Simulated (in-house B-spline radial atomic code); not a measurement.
**Mo⁺: highest level by several methods**

Aim: see how far minus the highest orbital energy of Mo⁺ stands from its tabulated ionisation energy, method by method.

Method: Dirac-Coulomb, several functionals; spherical all-electron atom at the radial basis limit. Code: in-house B-spline radial atomic code version 1.

## Step 1: The atom as given

```
element       : molybdenum (Z = 42)
charge        : +1
electrons     : 41
configuration : [Kr] 4d5
nucleus       : Fermi, rms radius 4.409 fm
```

Outer shells as boxes (Hund's rule):

[Kr] 4d5
```
[Kr] core
4d [↑ ][↑ ][↑ ][↑ ][↑ ]
```

The boxes only draw the filling; these runs are spin-restricted and spherical.

## Step 2: PBE, a GGA

The run's settings:

```ini
Z = 42
electrons = 41.0
configuration = [Kr] 4d5
hamiltonian = dirac
method = pbe,pbe
spin_polarised = False
nucleus = fermi
rms_radius = 4.4091
mass_number = 98
atomic_mass = 97.905403609
speed_of_light = 137.035999084
```

The program writes no log. Results of the run, from its result record (rounded, main fields):

```text
status: converged
scf [iteration, energy, orbital gradient]:
  - [1, -4044.53729829, 0.467]
  - [2, -4045.83137592, 0.251]
  - [3, -4048.79640527, 0.0311]
  - [4, -4048.88424699, 0.0133]
  - [5, -4048.89075251, 0.0069]
  - [6, -4048.89173673, 0.00116]
  - [7, -4048.8917382, 0.000741]
  - [8, -4048.89176986, 1.49e-05]
  - [9, -4048.89176987, 2.1e-06]
  - [10, -4048.89176987, 2.34e-07]
energy [hartree]: {"total": -4048.89176987, "kinetic": 4198.25104065, "nuclear": -9772.52465321, "coulomb": 1648.9355262, "xc": -123.553683516}
breit [hartree]: {"gaunt": 2.696006, "retardation": -0.267705, "frequency_dependence": -0.01648758}
qed [hartree]: {"self_energy": 1.810699, "uehling": -0.2071234, "wichmann_kroll": 0.003120322}
recoil [hartree]: 0.01595117
total_with_corrections [hartree]: -4044.85730937
orbitals [hartree, bohr; first row names the columns]:
  - ["name", "occ", "eps", "<r>", "<r^2>", "<1/r>", "r_max", "density_at_nucleus", "small_component", "breit_shift", "self_energy", "hyperfine_A/g_I (MHz)"]
  - ["1s1/2", 2.0, -728.34458, 0.035166, 0.0016687, 43.55, 0.02287, 38920.0, 0.023467, 1.4225, 0.77813, 21131000.0]
  - ["2s1/2", 2.0, -103.05648, 0.15338, 0.027792, 9.9126, 0.1297, 4278.6, 0.0048108, 0.15781, 0.091271, 2274700.0]
  - ["2p1/2", 2.0, -94.826136, 0.13075, 0.020987, 9.8886, 0.10093, 69.493, 0.0048158, 0.24501, -0.00077618, 707600.0]
  - ["2p3/2", 4.0, -90.910015, 0.13533, 0.022352, 9.4156, 0.10475, "-", 0.004658, 0.18188, 0.00672, 119380.0]
  - ["3s1/2", 2.0, -17.746911, 0.42867, 0.21065, 3.3907, 0.38379, 763.14, 0.0012821, 0.028371, 0.016813, 404590.0]
  - ["3p1/2", 2.0, -14.614748, 0.42333, 0.20881, 3.2892, 0.37102, 13.072, 0.0012282, 0.040653, 0.00015348, 118010.0]
  - ["3p3/2", 4.0, -13.970036, 0.43386, 0.21911, 3.1755, 0.38034, "-", 0.0011858, 0.029823, 0.0013617, 19816.0]
  - ["3d3/2", 4.0, -8.4336912, 0.41324, 0.20551, 2.9864, 0.32105, "-", 0.0010718, 0.020564, -0.00014302, 8695.1]
  - ["3d5/2", 6.0, -8.3116401, 0.41673, 0.20885, 2.957, 0.32378, "-", 0.0010595, 0.015939, 0.00021634, 3621.2]
  - ["4s1/2", 2.0, -2.6121226, 1.1087, 1.3944, 1.2332, 0.99001, 127.82, 0.0002875, 0.0048263, 0.0028136, 67733.0]
  - ["4p1/2", 2.0, -1.7259033, 1.2179, 1.7027, 1.1091, 1.0561, 1.8902, 0.00024, 0.0057355, 2.1258e-05, 16765.0]
  - ["4p3/2", 4.0, -1.6349858, 1.2491, 1.7916, 1.0759, 1.0812, "-", 0.0002298, 0.0041471, 0.00019089, 2794.2]
  - ["4d3/2", 2.0, -0.38747763, 1.879, 4.3346, 0.7208, 1.3737, "-", 0.00011156, 0.001307, -9.1891e-06, 582.76]
  - ["4d5/2", 3.0, -0.37956922, 1.9017, 4.4428, 0.71202, 1.3868, "-", 0.00010921, 0.00096568, 1.4709e-05, 240.19]
sum_r [bohr^k]: {"-1": 232.6805, "1": 27.88529, "2": 39.33934}
density_at_nucleus [bohr^-3]: 88348.63
```

It took 1.4 s on 1 thread, shared host.

## Step 3: relativistic LDA

The settings differ from step 2 so:

```diff
@@ -4,3 +4,3 @@
 hamiltonian = dirac
-method = pbe,pbe
+method = lda_x_rel,vwn
 spin_polarised = False
```

Main fields:

```text
status: converged
iterations: 10
energy [hartree]: {"total": -4039.94231379, "kinetic": 4178.40445118, "nuclear": -9750.91873468, "coulomb": 1646.98326771, "xc": -114.411297989}
qed [hartree]: {"self_energy": 1.795005, "uehling": -0.2052476, "wichmann_kroll": 0.00309301}
recoil [hartree]: 0.0159121
orbitals [hartree, bohr; first row names the columns]:
  - ["name", "occ", "eps", "<r>"]
  - ["1s1/2", 2.0, -724.42413, 0.035289]
  - ["2s1/2", 2.0, -102.64018, 0.15384]
  - ["2p1/2", 2.0, -94.598642, 0.13101]
  - ["2p3/2", 4.0, -90.714651, 0.13557]
  - ["3s1/2", 2.0, -17.662603, 0.43019]
  - ["3p1/2", 2.0, -14.58131, 0.42432]
  - ["3p3/2", 4.0, -13.940802, 0.43491]
  - ["3d3/2", 4.0, -8.4483261, 0.41367]
  - ["3d5/2", 6.0, -8.3265019, 0.41717]
  - ["4s1/2", 2.0, -2.6109595, 1.1084]
  - ["4p1/2", 2.0, -1.7310537, 1.2171]
  - ["4p3/2", 4.0, -1.6388848, 1.2491]
  - ["4d3/2", 2.0, -0.39682219, 1.8805]
  - ["4d5/2", 3.0, -0.38885368, 1.9031]
sum_r [bohr^k]: {"-1": 232.166, "1": 27.90667, "2": 39.35294}
```

It took 1.6 s on 1 thread, shared host.

## Step 4: All methods side by side

| method | rung | total energy (hartree) | −ε highest (eV) | −ε less tabulated (eV) |
| --- | --- | --- | --- | --- |
| relativistic LDA | LDA | -4039.9423 | 10.581 (4d5/2) | -5.579 |
| PBE | GGA | -4048.8918 | 10.329 (4d5/2) | -5.831 |

What this shows: Tables give 16.16 ± 0.12 eV (semi-empirical; NIST Atomic Spectra Database) for the ionisation energy. relativistic LDA misses by -5.579 eV, the least, and PBE by -5.831 eV (36 %), the most. Open shells are averaged spherically here, while tables refer to the lowest levels. Every semilocal functional puts the level too high: its potential dies off too fast far from the nucleus, because each electron partly repels itself. A difference of total energies usually does far better than −ε.

Members of this set that are not shown: 1 used exact exchange with fractional occupations of an open shell, which is unsound here.

Cost against accuracy (CPU time on one thread of a shared host; * marks runs that also wrote radial tables):

| method | CPU time | miss (eV) |
| --- | --- | --- |
| PBE | 1.4 s | -5.831 |
| relativistic LDA | 1.6 s | -5.579 |
